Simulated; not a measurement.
# LiH: spectra, masses and deformation potentials, part 2 of 3

What do the bands imply for light and for carriers? Levels are solved on a fine mesh after the ground state. Runs: cell and atoms relaxed (PAW); reference run (PAW); unstrained (PAW); all lengths changed by -0.5 % (PAW); all lengths changed by +0.5 % (PAW); z strained by -0.5 %, x and y held (PAW); z strained by +0.5 %, x and y held (PAW); equal xy, yz and zx engineering shears of -0.5 % (PAW); equal xy, yz and zx engineering shears of +0.5 % (PAW); atom 1 moved by (0.010, 0.010, 0.010) Å (PAW); atom 1 moved by (-0.010, -0.010, -0.010) Å (PAW).

DFT PBEsol. The steps go on from the part before.

## 3. Reference run, fine mesh, PAW

input.yaml reads:

```yaml
crystal:
  lattice:
    - [0.0, 1.99036855974, 1.99036855974]
    - [1.99036855974, 0.0, 1.99036855974]
    - [1.99036855974, 1.99036855974, 0.0]
  atoms:
    - { symbol: Li, position: [0.0, 0.0, 0.0] }
    - { symbol: H, position: [0.5, 0.5, 0.5] }
kpoints:
  mp_grid: { grid: [10, 10, 10] }
scf:
  occupations: { method: fixed }
hamiltonian:
  xc: pbesol
  pseudopotentials: { kind: paw }
output:
  forces: true
  stress: true
  eigenvalues: true
  eigenstates:
    nscf_kmesh: { grid: [16, 16, 16] }
    de_dk: true
    e_range: [-9, 12.72869974727]
  optics:
    e_range: [0, 25]
    de: 0.2
    sigma: 0.2
    bands: { spectra_wanted_up_to: 25 }
    nscf_kmesh: { grid: [16, 16, 16] }
checkpoint:
  write: ck
  write_wavefunctions: false
```

Launch:

```console
$ dft run input.yaml --threads 1 --pin off --max-ram 3072MiB --backend cpu --events-out ev --progress --plain --runs-dir out
```

What it wrote:

```text
[... 7 set-up lines as earlier in the session ...]
Crystal: 2 atoms, lattice volume = 15.770 Å³
Basis set: ecut = 420 eV, 331 PW (Γ), exchange–correlation on 40×40×40 points (8 copies of the dense FFT grid, shifted against one another)
Bands: 6, of which v1, the nominal top of the filled ones, is band 2 counted from 1 (1 counted from 0)
[... 1 set-up line as earlier in the session ...]
Space group: Fm-3m (ITA 225), of the structure as read, at distance tolerance 2.5e-5 Å
k-points: 47 of 1000
[... 8 set-up lines as earlier in the session ...]
SCF iter   1: F=—  HF=-219.506074 eV  |F-HF|=—  |Δ(HF+E_count)|=         —  Δρ=7.69e-3  dr2=6.25e-3  ethr=1.77e-3  ⟨swp⟩=3.5  Hψ=1937  notcnv=0  defer=78
preconditioner: auto → none  [insulator: Δε(μ)=2.643 eV  Ē_g=14.167 eV  n_scr=0 (ndim 8)  ℏωp=13.2 eV  f_vac=0.000  ε∞_Penn≈1.9]
SCF iter   2: F=—  HF=-219.503553 eV  |F-HF|=—  |Δ(HF+E_count)|=   2.52e-3  Δρ=2.87e-3  dr2=8.40e-4  ethr=1.56e-4  ⟨swp⟩=1.3  Hψ=671  notcnv=0  defer=73
SCF iter   3: F=—  HF=-219.503179 eV  |F-HF|=—  |Δ(HF+E_count)|=   3.74e-4  Δρ=1.60e-4  dr2=3.47e-6  ethr=2.10e-5  ⟨swp⟩=2.7  Hψ=397  notcnv=0  defer=54
SCF iter   4: F=—  HF=-219.503175 eV  |F-HF|=—  |Δ(HF+E_count)|=   3.56e-6  Δρ=7.02e-5  dr2=5.82e-7  ethr=8.67e-8  ⟨swp⟩=2.0  Hψ=329  notcnv=0
SCF iter   5: F=—  HF=-219.503176 eV  |F-HF|=—  |Δ(HF+E_count)|=   6.77e-7  Δρ=1.43e-5  dr2=2.31e-8  ethr=1.45e-8  ⟨swp⟩=1.1  Hψ=287  notcnv=0
SCF iter   6: F=—  HF=-219.503176 eV  |F-HF|=—  |Δ(HF+E_count)|=   8.04e-9  Δρ=1.61e-6  dr2=2.98e-10  ethr=5.78e-10  ⟨swp⟩=1.2  Hψ=290  notcnv=0
SCF iter   7: F=-219.503176 eV  HF=-219.503176 eV  |F-HF|=3.13e-13  |Δ(HF+E_count)|=  9.15e-11  Δρ=7.59e-8  dr2=6.86e-13  ethr=1.00e-12  ⟨swp⟩=3.6  Hψ=1218  notcnv=0
SCF 1 converged in 7 iterations: F = -219.503176 eV  dr2 = 6.86e-13
NSCF: frozen V_eff on 145 k-points
Optics k sum: 0 of 145 k-points
[...]
NSCF: frozen V_eff on 145 k-points
output.optics: what the bands over the 13 summed would add to eps1, eps2 and the energy-loss function is held between a lower and an upper bound (3 Lanczos steps). eps1, eps2 and their loss function (loss_summed_bands) are given on every row as the summed bands alone make them. Along an axis, on a row where the two bounds hold the loss function to about 1 % of the greater of itself and 0.5 % of |1/eps|, its cell (loss_completed) is given, with the completed eps1 and eps2 that it is formed of (a cell that is left empty reads nan in the table and null in the record). The two bounds hold it so along every axis on all 126 rows up to 25.000 eV. The run works to bound the rows up to 25.000 eV and no higher ones: a peak of the loss function over that energy may be left empty with no warning. To have the run work for it, set output.optics.bands.spectra_wanted_up_to to a higher energy. perfect_screening_sum, loss_f_sum_n_eff and, beside carriers, perfect_screening_limit are those of loss_summed_bands: over the bounded function the two sums would run over rows that are not all bounded, and lack what the bands left out lay past the top of the energy grid. Bounded is said of the bands left out alone, which are those that the basis at basis.ecutwfc holds: it says nothing of that cutoff, of the k-point mesh, of what the sum inside its cells errs by (eps2_relative_error), of the factors of all_electron_strengths, nor of how far the SCF is converged. The bands left out are taken at the k-points, and what their mean over the points' cells stands off that by is in neither bound: the run's estimate of it, which the test of a row counts in, is 0.01 % of |eps| at the most among the values given; where the mean stood off by over 0.5 % the points' spread read 0.1 to 3 times that
SCF converged after 7 iterations
Free energy (F): -219.503176 eV
Harris-Foulkes:  -219.503176 eV  (|F-HF|=3.13e-13)
Internal energy: -219.503176 eV  (E = F + TS)
E sigma→0 (E₀):  -219.503176 eV
Fermi energy:    0.911919 eV
--- Per-component energies (eV) ---
  E_band       = -88.574227
  E_kinetic    = 35.771826
  E_local      = -123.261121  (includes V_loc(G=0)·N_el)
  E_nonlocal   = -31.716403
  E_hartree    = 34.376455
  E_xc         = -19.843800
  E_vxc        = -25.812679  (∫ρ·V_xc dr)
  E_paw        = -20.078423  (= ΣΔE_a)
  E_vpaw       = -12.307654  (= ΣTr[D̂ρ^β])
  E_aug_tail   = -0.001107  (compensation charges beyond the density's cutoff)
  E_ewald      = -94.750603
  E_smearing   = -0.000000  (= −TS)
  E_closure    = -0.000000  (closes the sum)
  Σ components = -219.503176   (vs F -219.503176, Δ=0.00e0)
--- Forces (eV/Å), atoms counted from 1 ---
  atom   1  Li    -0.00000000     0.00000000     0.00000000
  atom   2  H      0.00000000    -0.00000000    -0.00000000
  max |Σ_I F_I| component: 7.62e-31 eV/Å
--- Stress (GPa, compression-positive) ---
       -0.023022      -0.000000       0.000000
        0.000000      -0.023022       0.000000
        0.000000       0.000000      -0.023022
  P = ⅓ Tr σ = -0.0230 GPa (-0.230 kbar)
--- Band table (eV; the first three rows and the last of 47) ---
  k-point 0: bands = ["-42.7899", "-4.7158", "17.2790", "18.8851", "18.8851", "18.8851"]
  k-point 1: bands = ["-42.7848", "-4.5372", "15.6563", "17.9248", "18.4717", "18.4717"]
  k-point 2: bands = ["-42.7714", "-4.0142", "12.2529", "16.6659", "17.8153", "17.8153"]
  k-point 46: bands = ["-42.7198", "0.6857", "5.1301", "6.9749", "12.5823", "18.6357"]
--- Fermi surface from the table of eigenstates not read: on its mesh, or on one of the eight of every second point, the electrons fill whole bands (an insulator's do; a metal wants a denser output.eigenstates.nscf_kmesh) ---
```

Wall time 7.4 s (1 thread of Intel Xeon Platinum 8375C at 2.90GHz (Ice Lake), shared host); peak memory 0.49 GiB.

Dielectric function (mesh 16×16×16, lines of 0.2 eV; smoothed further over energy, so single values depart from the program's file; independent particles, no excitons); n, R and the loss function are for light polarised along x:

```
E (eV)  Re εxx  Im εxx     n      R   loss
   1.0    4.99    0.00  2.23  0.145  0.000
   2.0    5.75    0.00  2.40  0.169  0.000
   3.0    7.88    3.46  2.87  0.252  0.047
   4.0    4.62    4.45  2.35  0.224  0.108
   5.0    3.75    4.26  2.17  0.212  0.132
   6.0    3.16    5.08  2.14  0.241  0.142
   7.0    1.32    6.25  1.96  0.306  0.153
   8.0   -1.52    4.28  1.23  0.385  0.207
   9.0   -1.53    2.30  0.78  0.412  0.301
  10.0   -0.97    1.33  0.58  0.389  0.490
  11.0   -0.36    1.02  0.60  0.268  0.871
  12.0   -0.21    1.02  0.65  0.224  0.938
  13.0   -0.25    0.74  0.51  0.267  1.217
  14.0   -0.11    0.51  0.45  0.251  1.885
  15.0    0.04    0.36  0.45  0.205  2.755
  16.0    0.18    0.26  0.49  0.140  2.642
  17.0    0.30    0.19  0.58  0.083  1.496
  18.0    0.40    0.17  0.64  0.053  0.904
  19.0    0.45    0.14  0.68  0.040  0.616
  20.0    0.52    0.10  0.72  0.028  0.372
  21.0    0.57    0.08  0.76  0.020  0.240
  22.0    0.63    0.07  0.80  0.013  0.174
  23.0    0.67    0.08  0.82  0.010  0.166
  24.0    0.67    0.06  0.82  0.010  0.122
  25.0    0.73    0.06  0.85  0.007  0.109
```

On the fine mesh the gap is 2.729 eV and the least direct gap 2.729 eV.

## 4. Reference run, band extrema, PAW

input.yaml reads:

```yaml
crystal:
  lattice:
    - [0.0, 1.99036855974, 1.99036855974]
    - [1.99036855974, 0.0, 1.99036855974]
    - [1.99036855974, 1.99036855974, 0.0]
  atoms:
    - { symbol: Li, position: [0.0, 0.0, 0.0] }
    - { symbol: H, position: [0.5, 0.5, 0.5] }
kpoints:
  mp_grid: { grid: [10, 10, 10] }
scf:
  occupations: { method: fixed }
hamiltonian:
  xc: pbesol
  pseudopotentials: { kind: paw }
output:
  eigenstates:
    kpoints:
      - [0.0, -0.5, -0.5]
      - [0.0, -0.498416115, -0.498416115]
      - [0.0, -0.49683223, -0.49683223]
      - [0.0, -0.49366446, -0.49366446]
      - [0.001583885, -0.5, -0.498416115]
      - [0.00316777, -0.5, -0.49683223]
      - [0.00633554, -0.5, -0.49366446]
      - [0.001583885, -0.498416115, -0.5]
      - [0.00316777, -0.49683223, -0.5]
      - [0.00633554, -0.49366446, -0.5]
      - [0.001119976, -0.498880024, -0.497760048]
      - [0.002239952, -0.497760048, -0.495520097]
      - [0.004479903, -0.495520097, -0.491040194]
      - [0.002239952, -0.498880024, -0.498880024]
      - [0.004479903, -0.497760048, -0.497760048]
      - [0.008959806, -0.495520097, -0.495520097]
      - [0.001828913, -0.498171087, -0.498171087]
      - [0.003657826, -0.496342174, -0.496342174]
      - [0.007315651, -0.492684349, -0.492684349]
      - [-0.000646618, -0.500646618, -0.498706763]
      - [-0.001293237, -0.501293237, -0.497413527]
      - [-0.002586473, -0.502586473, -0.494827053]
      - [0.0, -0.5, -0.5]
      - [0.0, -0.498416115, -0.498416115]
      - [0.0, -0.49683223, -0.49683223]
      - [0.0, -0.49366446, -0.49366446]
      - [0.001583885, -0.5, -0.498416115]
      - [0.00316777, -0.5, -0.49683223]
      - [0.00633554, -0.5, -0.49366446]
      - [0.001583885, -0.498416115, -0.5]
      - [0.00316777, -0.49683223, -0.5]
      - [0.00633554, -0.49366446, -0.5]
      - [0.001119976, -0.498880024, -0.497760048]
      - [0.002239952, -0.497760048, -0.495520097]
      - [0.004479903, -0.495520097, -0.491040194]
      - [0.002239952, -0.498880024, -0.498880024]
      - [0.004479903, -0.497760048, -0.497760048]
      - [0.008959806, -0.495520097, -0.495520097]
      - [0.001828913, -0.498171087, -0.498171087]
      - [0.003657826, -0.496342174, -0.496342174]
      - [0.007315651, -0.492684349, -0.492684349]
      - [-0.000646618, -0.500646618, -0.498706763]
      - [-0.001293237, -0.501293237, -0.497413527]
      - [-0.002586473, -0.502586473, -0.494827053]
    de_dk: true
    e_range: [-3, 5.728621799844]
checkpoint:
  read: ck
  post_process_only: true
```

Launch:

```console
$ dft run input.yaml --threads 1 --pin off --max-ram 3072MiB --backend cpu --events-out ev --progress --plain --runs-dir out
```

What it wrote (excerpt; [...] marks lines left out):

```text
basis.xc_grid: this run sums the functional at the earlier run's level, 2; the deck as this run reads it gives 1
[...]
[... 4 set-up lines as earlier in the session ...]
[...]
Crystal: 2 atoms, lattice volume = 15.770 Å³
[...]
Frozen density: held to its close (this run's Kohn–Sham map moves it by 0.999 times the closing residual that it is held to, a close tighter than 2.5e-8 e/Å³ being held as that figure; up to 4 times is held)
Free energy (F): -219.503176 eV
[...]
E sigma→0 (E₀):  -219.503176 eV
Fermi energy:    0.911919 eV
[...]
--- Band table (eV; the first three rows and the last of 47) ---
  k-point 0: bands = ["-42.7899", "-4.7158", "17.2790", "18.8851", "18.8851", "18.8851"]
[...]
```

Run time: 0.48 s. Hardware: 1 thread of Intel Xeon Platinum 8375C at 2.90GHz (Ice Lake), shared host; peak memory 0.28 GiB.

Band extrema and masses (electron masses, negative for holes; branches count from the edge):

```
      side  k  valleys  level (eV)  direction  branch    mass
conduction  X        3       2.729        100       1   0.108
conduction  X        3       2.729        010       1   1.017
conduction  X        3       2.729        001       1   1.017
conduction  X        3       2.729        110       1   0.195
conduction  X        3       2.729        111       1   0.267
   valence  X        3       0.000        100       1  -0.133
   valence  X        3       0.000        010       1  -3.674
   valence  X        3       0.000        001       1  -3.674
   valence  X        3       0.000        110       1  -0.256
   valence  X        3       0.000        111       1  -0.371
```

## 5. Unstrained, PAW

input.yaml reads:

```yaml
crystal:
  lattice:
    - [0.0, 1.99036855974, 1.99036855974]
    - [1.99036855974, 0.0, 1.99036855974]
    - [1.99036855974, 1.99036855974, 0.0]
  atoms:
    - { symbol: Li, position: [0.0, 0.0, 0.0] }
    - { symbol: H, position: [0.5, 0.5, 0.5] }
kpoints:
  mp_grid: { grid: [10, 10, 10] }
scf:
  occupations: { method: fixed }
  convergence: { dr2_threshold: 1.0e-10 }
hamiltonian:
  xc: pbesol
  pseudopotentials: { kind: paw }
output:
  forces: true
  stress: true
  eigenstates:
    kpoints:
      - [0.0, 0.0, 0.0]
      - [0.0, -0.5, -0.5]
      - [-0.5, 0.0, -0.5]
      - [-0.5, -0.5, 0.0]
      - [-0.5, 0.0, 0.0]
      - [0.0, -0.5, 0.0]
      - [0.0, 0.0, -0.5]
      - [-0.5, -0.5, -0.5]
  eigenvalues: true
```

Launch:

```console
$ dft run input.yaml --threads 1 --pin off --max-ram 3072MiB --backend cpu --events-out ev --progress --plain --runs-dir out
```

What it wrote (excerpt; [...] marks lines left out):

```text
[...]
[... 4 set-up lines as earlier in the session ...]
[...]
Crystal: 2 atoms, lattice volume = 15.770 Å³
Basis set: ecut = 420 eV, 331 PW (Γ), exchange–correlation on 40×40×40 points (8 copies of the dense FFT grid, shifted against one another)
[...]
  atom   1  Li    -0.00000000     0.00000000     0.00000000
  atom   2  H      0.00000000    -0.00000000    -0.00000000
[...]
--- Stress (GPa, compression-positive) ---
       -0.023022      -0.000000       0.000000
        0.000000      -0.023022       0.000000
       -0.000000      -0.000000      -0.023022
  P = ⅓ Tr σ = -0.0230 GPa (-0.230 kbar)
--- Band table (eV; the first three rows and the last of 47) ---
  k-point 0: bands = ["-42.7899", "-4.7158", "17.2790", "18.8851", "18.8851", "18.8851"]
[...]
```

Wall time 0.55 s (1 thread of Intel Xeon Platinum 8375C at 2.90GHz (Ice Lake), shared host); peak memory 0.3 GiB.

Gap on the 10×10×10 mesh: 2.7286 eV.

## 6. All lengths changed by -0.5 %, PAW

Changes to input.yaml since step 5:

```diff
@@ -2,5 +2,5 @@
   lattice:
-    - [0.0, 1.99036855974, 1.99036855974]
-    - [1.99036855974, 0.0, 1.99036855974]
-    - [1.99036855974, 1.99036855974, 0.0]
+    - [0.0, 1.98041671694, 1.98041671694]
+    - [1.98041671694, 0.0, 1.98041671694]
+    - [1.98041671694, 1.98041671694, 0.0]
   atoms:
```

Launch:

```console
$ dft run input.yaml --threads 1 --pin off --max-ram 3072MiB --backend cpu --events-out ev --progress --plain --runs-dir out
```

What it wrote (excerpt; [...] marks lines left out):

```text
[...]
[... 4 set-up lines as earlier in the session ...]
[...]
Crystal: 2 atoms, lattice volume = 15.535 Å³
Basis set: ecut = 420 eV, 307 PW (Γ), exchange–correlation on 40×40×40 points (8 copies of the dense FFT grid, shifted against one another)
[...]
  atom   1  Li    -0.00000000     0.00000000    -0.00000000
  atom   2  H      0.00000000    -0.00000000     0.00000000
[...]
--- Stress (GPa, compression-positive) ---
        0.546908       0.000000       0.000000
        0.000000       0.546908      -0.000000
       -0.000000       0.000000       0.546908
  P = ⅓ Tr σ = 0.5469 GPa (5.469 kbar)
--- Band table (eV; the first three rows and the last of 47) ---
  k-point 0: bands = ["-42.6957", "-4.6900", "17.5625", "19.1216", "19.1216", "19.1216"]
[...]
```

Run time: 0.58 s. Hardware: 1 thread of Intel Xeon Platinum 8375C at 2.90GHz (Ice Lake), shared host; peak memory 0.31 GiB.

Gap on the 10×10×10 mesh: 2.7150 eV.

## 7. All lengths changed by +0.5 %, PAW

Changes to input.yaml since step 6:

```diff
@@ -2,5 +2,5 @@
   lattice:
-    - [0.0, 1.98041671694, 1.98041671694]
-    - [1.98041671694, 0.0, 1.98041671694]
-    - [1.98041671694, 1.98041671694, 0.0]
+    - [0.0, 2.00032040254, 2.00032040254]
+    - [2.00032040254, 0.0, 2.00032040254]
+    - [2.00032040254, 2.00032040254, 0.0]
   atoms:
```

Launch:

```console
$ dft run input.yaml --threads 1 --pin off --max-ram 3072MiB --backend cpu --events-out ev --progress --plain --runs-dir out
```

What it wrote (excerpt; [...] marks lines left out):

```text
[...]
[... 4 set-up lines as earlier in the session ...]
[...]
Crystal: 2 atoms, lattice volume = 16.008 Å³
Basis set: ecut = 420 eV, 331 PW (Γ), exchange–correlation on 40×40×40 points (8 copies of the dense FFT grid, shifted against one another)
[...]
  atom   1  Li    -0.00000000     0.00000000    -0.00000000
  atom   2  H      0.00000000    -0.00000000     0.00000000
[...]
--- Stress (GPa, compression-positive) ---
       -0.563057      -0.000000      -0.000000
       -0.000000      -0.563057      -0.000000
        0.000000      -0.000000      -0.563057
  P = ⅓ Tr σ = -0.5631 GPa (-5.631 kbar)
--- Band table (eV; the first three rows and the last of 47) ---
  k-point 0: bands = ["-42.8832", "-4.7401", "17.0025", "18.6524", "18.6524", "18.6524"]
[...]
```

Run time: 0.55 s. Hardware: 1 thread of Intel Xeon Platinum 8375C at 2.90GHz (Ice Lake), shared host; peak memory 0.3 GiB.

Gap on the 10×10×10 mesh: 2.7417 eV.

## 8. Z strained by -0.5 %, x and y held, PAW

Changes to input.yaml since step 7:

```diff
@@ -2,5 +2,5 @@
   lattice:
-    - [0.0, 2.00032040254, 2.00032040254]
-    - [2.00032040254, 0.0, 2.00032040254]
-    - [2.00032040254, 2.00032040254, 0.0]
+    - [0.0, 1.99036855974, 1.98041671694]
+    - [1.99036855974, 0.0, 1.98041671694]
+    - [1.99036855974, 1.99036855974, 0.0]
   atoms:
```

Launch:

```console
$ dft run input.yaml --threads 1 --pin off --max-ram 3072MiB --backend cpu --events-out ev --progress --plain --runs-dir out
```

What it wrote (excerpt; [...] marks lines left out):

```text
[...]
[... 4 set-up lines as earlier in the session ...]
[...]
Crystal: 2 atoms, lattice volume = 15.691 Å³
Basis set: ecut = 420 eV, 323 PW (Γ), exchange–correlation on 40×40×40 points (8 copies of the dense FFT grid, shifted against one another)
[...]
  atom   1  Li    -0.00000000    -0.00000000     0.00000000
  atom   2  H      0.00000000    -0.00000000    -0.00000000
[...]
--- Stress (GPa, compression-positive) ---
        0.029548       0.000000       0.000000
        0.000000       0.029548       0.000000
        0.000000       0.000000       0.437411
  P = ⅓ Tr σ = 0.1655 GPa (1.655 kbar)
--- Band table (eV; the first three rows and the last of 102) ---
  k-point 0: bands = ["-42.7585", "-4.7073", "17.3724", "18.9344", "18.9785", "18.9785"]
[...]
```

It took 0.9 s on 1 thread of Intel Xeon Platinum 8375C at 2.90GHz (Ice Lake), shared host; peak memory 0.32 GiB.

Gap on the 10×10×10 mesh: 2.6749 eV.

## 9. Z strained by +0.5 %, x and y held, PAW

Changes to input.yaml since step 8:

```diff
@@ -2,4 +2,4 @@
   lattice:
-    - [0.0, 1.99036855974, 1.98041671694]
-    - [1.99036855974, 0.0, 1.98041671694]
+    - [0.0, 1.99036855974, 2.00032040254]
+    - [1.99036855974, 0.0, 2.00032040254]
     - [1.99036855974, 1.99036855974, 0.0]
```

Launch:

```console
$ dft run input.yaml --threads 1 --pin off --max-ram 3072MiB --backend cpu --events-out ev --progress --plain --runs-dir out
```

What it wrote (excerpt; [...] marks lines left out):

```text
[...]
[... 4 set-up lines as earlier in the session ...]
[...]
Crystal: 2 atoms, lattice volume = 15.849 Å³
Basis set: ecut = 420 eV, 331 PW (Γ), exchange–correlation on 40×40×40 points (8 copies of the dense FFT grid, shifted against one another)
[...]
  atom   1  Li    -0.00000000     0.00000000     0.00000000
  atom   2  H      0.00000000     0.00000000    -0.00000000
[...]
--- Stress (GPa, compression-positive) ---
       -0.074576       0.000000       0.000000
        0.000000      -0.074576       0.000000
        0.000000       0.000000      -0.464026
  P = ⅓ Tr σ = -0.2044 GPa (-2.044 kbar)
--- Band table (eV; the first three rows and the last of 102) ---
  k-point 0: bands = ["-42.8210", "-4.7240", "17.1858", "18.7929", "18.7929", "18.8364"]
[...]
```

Wall time 0.83 s (1 thread of Intel Xeon Platinum 8375C at 2.90GHz (Ice Lake), shared host); peak memory 0.32 GiB.

Gap on the 10×10×10 mesh: 2.6748 eV.

## 10. Equal xy, yz and zx engineering shears of -0.5 %, PAW

Changes to input.yaml since step 9:

```diff
@@ -2,5 +2,5 @@
   lattice:
-    - [0.0, 1.99036855974, 2.00032040254]
-    - [1.99036855974, 0.0, 2.00032040254]
-    - [1.99036855974, 1.99036855974, 0.0]
+    - [-0.0099518428, 1.98539263834, 1.98539263834]
+    - [1.98539263834, -0.0099518428, 1.98539263834]
+    - [1.98539263834, 1.98539263834, -0.0099518428]
   atoms:
@@ -29,2 +29,4 @@
       - [-0.5, -0.5, -0.5]
-  eigenvalues: true
+relax:
+  f_tol: 0.002
+  max_steps: 30
```

Launch:

```console
$ dft run input.yaml --threads 1 --pin off --max-ram 3072MiB --backend cpu --events-out ev --progress --plain --runs-dir out
```

What it wrote (excerpt; [...] marks lines left out):

```text
[...]
[... 4 set-up lines as earlier in the session ...]
[...]
Crystal: 2 atoms, lattice volume = 15.770 Å³
Basis set: ecut = 420 eV, 325 PW (Γ), exchange–correlation on 40×40×40 points (8 copies of the dense FFT grid, shifted against one another)
[...]
  P = ⅓ Tr σ = -0.0223 GPa (-0.223 kbar)
--- Band table (eV; the first three rows and the last of 116) ---
  k-point 0: bands = ["-42.7900", "-4.7157", "17.2783", "18.8114", "18.8114", "19.0302"]
[...]
--- Relaxed structure (1 steps of the walk, 1 accepted, 0 SCFs on fresh bases) ---
  F+E_penalty+E_count = -219.50298753 eV   max|allowed force component| = 5.588e-31 eV/Å
  atoms:
    - { symbol: Li, position: [0.0, 0.0, 0.0] }
    - { symbol: H, position: [0.49999999999999994, 0.49999999999999994, 0.49999999999999994] }
```

Run time: 1.2 s. Hardware: 1 thread of Intel Xeon Platinum 8375C at 2.90GHz (Ice Lake), shared host; peak memory 0.34 GiB.

Gap on the 10×10×10 mesh: 2.7285 eV.

(Part 2 of 3 ends here.)
